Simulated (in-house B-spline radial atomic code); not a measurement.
**Cf¹¹⁺: binding energies from hole states**

Aim: binding energies of the shells of Cf¹¹⁺, from runs with electrons taken out, set against the orbital energies of the parent.

Program: in-house B-spline radial atomic code version 1. Level of theory: Dirac-Hartree-Fock, average of configuration, Fermi nucleus, basis-set limit. These are calculated values, not measurements, unless marked.

## 1. The atom as given

* element: californium (Z = 98)
* charge: +11
* electrons: 87
* configuration: [Xe] 4f14 5d10 5f5 6s2 6p2
* Hamiltonian: Dirac-Coulomb
* nucleus: Fermi, rms radius 5.843 fm

Outer shells as boxes (Hund's rule):

[Xe] 4f14 5d10 5f5 6s2 6p2
```
[Xe] core
4f [↑↓][↑↓][↑↓][↑↓][↑↓][↑↓][↑↓]
5d [↑↓][↑↓][↑↓][↑↓][↑↓]
5f [↑ ][↑ ][↑ ][↑ ][↑ ][  ][  ]
6s [↑↓]
6p [↑ ][↑ ][  ]
```

The boxes draw the filling by Hund's rule, which heavy ions in jj coupling don't follow; these runs average over all states of the configuration.

The run's settings:

```ini
Z = 98
electrons = 87.0
configuration = [Xe] 4f14 5d10 5f5 6s2 6p2
hamiltonian = dirac
method = hf
spin_polarised = False
nucleus = fermi
rms_radius = 5.843482606682491
mass_number = 251
atomic_mass = 251.079587171
speed_of_light = 137.035999084
```

The reference is known from an earlier run: -33027.429509 hartree in all. Up to eight levels, counted from the top:

```
orbital  occupation  energy (eV)  <r> (bohr)
  5p3/2           4      -455.05      0.6833
  5d3/2           4      -332.66      0.7404
  5d5/2           6      -319.14      0.7649
  6s1/2           2      -225.67       1.184
  6p1/2    0.666667      -198.92       1.258
  5f5/2     2.14286      -185.82      0.9303
  5f7/2     2.85714      -183.71      0.9440
  6p3/2     1.33333      -177.47       1.394
```

## 2. The 3d5/2 hole

In configurations, a minus sign after the shell means j = l − 1/2 and a plus sign j = l + 1/2; the count of electrons follows.

Settings: those of step 1 with these lines changed.

```diff
@@ -1,4 +1,4 @@
 Z = 98
-electrons = 87.0
-configuration = [Xe] 4f14 5d10 5f5 6s2 6p2
+electrons = 86.0
+configuration = 1s2 2s2 2p6 3s2 3p6 3d-4 3d+5 4s2 4p6 4d10 4f14 5s2 5p6 5d10 5f5 6s2 6p2
 hamiltonian = dirac
```

Main fields of the result record, rounded:

```text
status: converged
scf [iteration, energy, orbital gradient]:
  - [1, -32819.1454264, 2.23]
  - [2, -32854.0902095, 0.841]
  - [3, -32862.9237722, 0.217]
  - [4, -32863.5402981, 0.0768]
  - [5, -32863.5904286, 0.0263]
  - [6, -32863.5989629, 0.00764]
  - [7, -32863.5993819, 0.00039]
  - [8, -32863.5993825, 3.88e-05]
  - [9, -32863.5993825, 1.16e-06]
  - [10, -32863.5993825, 1.53e-07]
energy [hartree]: {"total": -32863.5993825, "kinetic": 41747.853437, "nuclear": -85476.5714366, "coulomb": 11368.6789088, "exact_exchange": -503.560291655}
breit [hartree]: {"gaunt": 52.71754, "retardation": -5.499651, "frequency_dependence": -1.36487}
qed [hartree]: {"self_energy": 44.88557, "uehling": -12.39824, "wichmann_kroll": 0.7062097}
recoil [hartree]: 0.03991837
total_with_corrections [hartree]: -32784.5129008
orbitals [hartree, bohr; first row names the columns]:
  - ["name", "occ", "eps", "<r>"]
  - ["1s1/2", 2.0, -5009.5969, 0.012401]
  - ["2s1/2", 2.0, -976.28598, 0.051129]
  - ["2p1/2", 2.0, -943.19768, 0.041056]
  - ["2p3/2", 4.0, -749.2239, 0.052075]
  - ["3s1/2", 2.0, -262.4687, 0.13314]
  - ["3p1/2", 2.0, -247.56976, 0.12463]
  - ["3p3/2", 4.0, -201.19133, 0.14422]
  - ["3d3/2", 4.0, -178.38083, 0.12389]
  - ["3d5/2", 5.0, -169.34464, 0.13026]
  - ["4s1/2", 2.0, -77.4269, 0.28657]
  - ["4p1/2", 2.0, -70.438578, 0.28372]
  - ["4p3/2", 4.0, -57.719843, 0.32001]
  - ["4d3/2", 4.0, -46.720133, 0.31344]
  - ["4d5/2", 6.0, -44.360951, 0.32367]
  - ["4f5/2", 6.0, -29.852168, 0.30619]
  - ["4f7/2", 8.0, -29.140608, 0.31178]
  - ["5s1/2", 2.0, -24.271238, 0.58393]
  - ["5p1/2", 2.0, -21.280373, 0.60173]
  - ["5p3/2", 4.0, -17.971889, 0.67299]
  - ["5d3/2", 4.0, -13.421745, 0.72429]
  - ["5d5/2", 6.0, -12.888801, 0.74808]
  - ["5f5/2", 2.1429, -7.8635619, 0.88865]
  - ["5f7/2", 2.8571, -7.7649477, 0.90267]
  - ["6s1/2", 2.0, -9.1383299, 1.1562]
  - ["6p1/2", 0.66667, -8.1238183, 1.2232]
  - ["6p3/2", 1.3333, -7.2762587, 1.3522]
sum_r [bohr^k]: {"-1": 872.4567, "1": 34.46756, "2": 25.06664}
energy_minus_base [hartree]: 163.830127
energy_minus_base_with_corrections [hartree]: 163.563418
```

It took 1.9 s on 1 thread, shared host.

energy_minus_base is the energy less that of the reference run.

## 3. The 4s hole

The run's settings:

```ini
Z = 98
electrons = 86.0
configuration = 1s2 2s2 2p6 3s2 3p6 3d10 4s1 4p6 4d10 4f14 5s2 5p6 5d10 5f5 6s2 6p2
hamiltonian = dirac
method = hf
spin_polarised = False
nucleus = fermi
rms_radius = 5.843482606682491
mass_number = 251
atomic_mass = 251.079587171
speed_of_light = 137.035999084
```

Results of the run:

```text
status: converged
scf [iteration, energy, orbital gradient]:
  - [1, -32909.7352898, 2.22]
  - [2, -32944.5357232, 0.883]
  - [3, -32952.2666622, 0.218]
  - [4, -32952.8369923, 0.0767]
  - [5, -32952.888185, 0.0257]
  - [6, -32952.8957403, 0.00966]
  - [7, -32952.8962907, 0.000376]
  - [8, -32952.8962913, 3.75e-05]
  - [9, -32952.8962913, 1.01e-06]
  - [10, -32952.8962913, 1.66e-07]
energy [hartree]: {"total": -32952.8962913, "kinetic": 41782.0032131, "nuclear": -85671.5396483, "coulomb": 11443.565427, "exact_exchange": -506.925283059}
breit [hartree]: {"gaunt": 52.89436, "retardation": -5.531485, "frequency_dependence": -1.371255}
qed [hartree]: {"self_energy": 44.68957, "uehling": -12.33934, "wichmann_kroll": 0.7030627}
recoil [hartree]: 0.03952621
total_with_corrections [hartree]: -32873.8118469
orbitals [hartree, bohr; first row names the columns]:
  - ["name", "occ", "eps", "<r>"]
  - ["1s1/2", 2.0, -5006.8581, 0.0124]
  - ["2s1/2", 2.0, -973.28127, 0.051146]
  - ["2p1/2", 2.0, -940.17014, 0.041059]
  - ["2p3/2", 4.0, -746.38857, 0.052103]
  - ["3s1/2", 2.0, -260.67708, 0.13355]
  - ["3p1/2", 2.0, -245.61289, 0.12497]
  - ["3p3/2", 4.0, -199.77815, 0.14462]
  - ["3d3/2", 4.0, -176.31935, 0.12442]
  - ["3d5/2", 6.0, -167.43753, 0.13012]
  - ["4s1/2", 1.0, -77.12983, 0.28862]
  - ["4p1/2", 2.0, -69.761529, 0.28504]
  - ["4p3/2", 4.0, -57.205379, 0.32164]
  - ["4d3/2", 4.0, -46.30508, 0.3154]
  - ["4d5/2", 6.0, -44.025317, 0.32607]
  - ["4f5/2", 6.0, -29.51491, 0.30921]
  - ["4f7/2", 8.0, -28.893536, 0.31426]
  - ["5s1/2", 2.0, -24.178502, 0.58499]
  - ["5p1/2", 2.0, -21.219333, 0.6034]
  - ["5p3/2", 4.0, -17.921605, 0.67473]
  - ["5d3/2", 4.0, -13.376832, 0.72679]
  - ["5d5/2", 6.0, -12.855594, 0.75027]
  - ["5f5/2", 2.1429, -7.8400066, 0.89247]
  - ["5f7/2", 2.8571, -7.7526873, 0.90522]
  - ["6s1/2", 2.0, -9.1186371, 1.1585]
  - ["6p1/2", 0.66667, -8.1107946, 1.2253]
  - ["6p3/2", 1.3333, -7.2639547, 1.3546]
sum_r [bohr^k]: {"-1": 874.4449, "1": 34.44748, "2": 25.16044}
energy_minus_base [hartree]: 74.533218
energy_minus_base_with_corrections [hartree]: 74.2644717
```

It took 1.8 s on 1 thread, shared host.

## 4. The 4p1/2 hole

Settings: those of step 3 with these lines changed.

```diff
@@ -2,3 +2,3 @@
 electrons = 86.0
-configuration = 1s2 2s2 2p6 3s2 3p6 3d10 4s1 4p6 4d10 4f14 5s2 5p6 5d10 5f5 6s2 6p2
+configuration = 1s2 2s2 2p6 3s2 3p6 3d10 4s2 4p-1 4p+4 4d10 4f14 5s2 5p6 5d10 5f5 6s2 6p2
 hamiltonian = dirac
```

Results of the run:

```text
status: converged
scf [iteration, energy, orbital gradient]:
  - [1, -32916.7535971, 2.32]
  - [2, -32951.545393, 0.955]
  - [3, -32959.3051557, 0.227]
  - [4, -32959.8776356, 0.0766]
  - [5, -32959.928737, 0.0281]
  - [6, -32959.9363642, 0.00905]
  - [7, -32959.9368995, 0.000376]
  - [8, -32959.9369001, 3.65e-05]
  - [9, -32959.9369001, 9.61e-07]
energy [hartree]: {"total": -32959.9369001, "kinetic": 41792.4303055, "nuclear": -85686.7762991, "coulomb": 11441.7487173, "exact_exchange": -507.339623797}
breit [hartree]: {"gaunt": 52.79188, "retardation": -5.523073, "frequency_dependence": -1.375155}
qed [hartree]: {"self_energy": 44.84529, "uehling": -12.38248, "wichmann_kroll": 0.705183}
recoil [hartree]: 0.03979698
total_with_corrections [hartree]: -32880.8354632
orbitals [hartree, bohr; first row names the columns]:
  - ["name", "occ", "eps", "<r>"]
  - ["1s1/2", 2.0, -5007.1092, 0.0124]
  - ["2s1/2", 2.0, -973.43565, 0.051138]
  - ["2p1/2", 2.0, -940.18471, 0.041063]
  - ["2p3/2", 4.0, -746.4909, 0.0521]
  - ["3s1/2", 2.0, -260.80875, 0.13343]
  - ["3p1/2", 2.0, -245.53724, 0.12509]
  - ["3p3/2", 4.0, -199.83291, 0.14462]
  - ["3d3/2", 4.0, -176.32564, 0.1244]
  - ["3d5/2", 6.0, -167.47837, 0.13012]
  - ["4s1/2", 2.0, -76.792081, 0.28771]
  - ["4p1/2", 1.0, -70.112548, 0.28583]
  - ["4p3/2", 4.0, -57.383811, 0.32135]
  - ["4d3/2", 4.0, -46.136662, 0.31565]
  - ["4d5/2", 6.0, -44.089352, 0.32592]
  - ["4f5/2", 6.0, -29.46274, 0.30925]
  - ["4f7/2", 8.0, -28.922222, 0.31417]
  - ["5s1/2", 2.0, -24.212612, 0.5853]
  - ["5p1/2", 2.0, -21.181159, 0.60315]
  - ["5p3/2", 4.0, -17.934343, 0.67452]
  - ["5d3/2", 4.0, -13.366092, 0.72706]
  - ["5d5/2", 6.0, -12.860042, 0.7501]
  - ["5f5/2", 2.1429, -7.8376065, 0.89266]
  - ["5f7/2", 2.8571, -7.7534167, 0.9051]
  - ["6s1/2", 2.0, -9.1259641, 1.1579]
  - ["6p1/2", 0.66667, -8.1034066, 1.2264]
  - ["6p3/2", 1.3333, -7.2664053, 1.3542]
sum_r [bohr^k]: {"-1": 874.6014, "1": 34.44657, "2": 25.15552}
energy_minus_base [hartree]: 67.4926092
energy_minus_base_with_corrections [hartree]: 67.2408554
```

Run time: 2.5 s. Hardware: 1 thread, shared host.

## 5. The 4p3/2 hole

The run's settings:

```ini
Z = 98
electrons = 86.0
configuration = 1s2 2s2 2p6 3s2 3p6 3d10 4s2 4p-2 4p+3 4d10 4f14 5s2 5p6 5d10 5f5 6s2 6p2
hamiltonian = dirac
method = hf
spin_polarised = False
nucleus = fermi
rms_radius = 5.843482606682491
mass_number = 251
atomic_mass = 251.079587171
speed_of_light = 137.035999084
```

Results of the run:

```text
status: converged
scf [iteration, energy, orbital gradient]:
  - [1, -32929.4315882, 2.22]
  - [2, -32964.1407382, 0.965]
  - [3, -32971.7075459, 0.225]
  - [4, -32972.2718085, 0.0764]
  - [5, -32972.3230249, 0.0276]
  - [6, -32972.3304973, 0.00858]
  - [7, -32972.3310372, 0.000371]
  - [8, -32972.3310378, 3.77e-05]
  - [9, -32972.3310378, 9.45e-07]
energy [hartree]: {"total": -32972.3310378, "kinetic": 41842.3059006, "nuclear": -85759.6019016, "coulomb": 11453.0538882, "exact_exchange": -508.088925007}
breit [hartree]: {"gaunt": 52.91017, "retardation": -5.52452, "frequency_dependence": -1.351026}
qed [hartree]: {"self_energy": 44.85197, "uehling": -12.39325, "wichmann_kroll": 0.7059002}
recoil [hartree]: 0.03964025
total_with_corrections [hartree]: -32893.0921548
orbitals [hartree, bohr; first row names the columns]:
  - ["name", "occ", "eps", "<r>"]
  - ["1s1/2", 2.0, -5006.5535, 0.0124]
  - ["2s1/2", 2.0, -973.1169, 0.051141]
  - ["2p1/2", 2.0, -939.95587, 0.04106]
  - ["2p3/2", 4.0, -746.14206, 0.052107]
  - ["3s1/2", 2.0, -260.56577, 0.13346]
  - ["3p1/2", 2.0, -245.43287, 0.12498]
  - ["3p3/2", 4.0, -199.55284, 0.14479]
  - ["3d3/2", 4.0, -176.12354, 0.12444]
  - ["3d5/2", 6.0, -167.22974, 0.13015]
  - ["4s1/2", 2.0, -76.706305, 0.28771]
  - ["4p1/2", 2.0, -69.852599, 0.2851]
  - ["4p3/2", 3.0, -57.337965, 0.32273]
  - ["4d3/2", 4.0, -46.257522, 0.31561]
  - ["4d5/2", 6.0, -43.874283, 0.32635]
  - ["4f5/2", 6.0, -29.43004, 0.30972]
  - ["4f7/2", 8.0, -28.777174, 0.31478]
  - ["5s1/2", 2.0, -24.195258, 0.58576]
  - ["5p1/2", 2.0, -21.213368, 0.60371]
  - ["5p3/2", 4.0, -17.906176, 0.67415]
  - ["5d3/2", 4.0, -13.371648, 0.72719]
  - ["5d5/2", 6.0, -12.846414, 0.75081]
  - ["5f5/2", 2.1429, -7.8342519, 0.89332]
  - ["5f7/2", 2.8571, -7.7460114, 0.9062]
  - ["6s1/2", 2.0, -9.1231068, 1.1582]
  - ["6p1/2", 0.66667, -8.1095185, 1.2255]
  - ["6p3/2", 1.3333, -7.2600923, 1.3553]
sum_r [bohr^k]: {"-1": 875.3446, "1": 34.43632, "2": 25.16661}
energy_minus_base [hartree]: 55.0984715
energy_minus_base_with_corrections [hartree]: 54.9841638
```

Wall time 2.7 s (1 thread, shared host).

Radial density 4πr²n(r) and radial functions P(r) = rR(r):

```
r (bohr)      4πr²n    4p3/2    5f7/2    6p3/2
 0.00140      48.33   0.0145   0.0000   0.0037
 0.00215      76.31   0.0310   0.0000   0.0080
 0.00329      110.9   0.0648   0.0000   0.0168
 0.00505      143.6   0.1319   0.0000   0.0341
 0.00775      158.0   0.2554   0.0001   0.0660
  0.0119      146.1   0.4570   0.0004   0.1180
  0.0182      137.8   0.7146   0.0019   0.1838
  0.0280      171.9   0.8866   0.0082   0.2257
  0.0429      189.5   0.6313   0.0317   0.1540
  0.0658      157.1  -0.3017   0.1058  -0.0918
   0.101      187.3  -1.2206   0.2829  -0.3072
   0.155      140.8  -0.4677   0.5446  -0.0427
   0.237      135.7   1.5624   0.6160   0.4199
   0.364      89.91   1.8730   0.0896  -0.0187
   0.559      48.65   0.6291  -0.8278  -0.6272
   0.857      30.08   0.0644  -1.1660   0.2708
    1.31      8.422   0.0035  -0.6788   1.0709
    2.02     0.6582   0.0003  -0.1481   0.4873
    3.09   0.003429   0.0000  -0.0081   0.0433
    4.74  2.202e-07   0.0000   0.0000   0.0004
```

On the record's full grid the radial density has clear maxima near r = 0.0077, 0.035, 0.10, 0.24 bohr.

(Continued in part 2 of 2.)
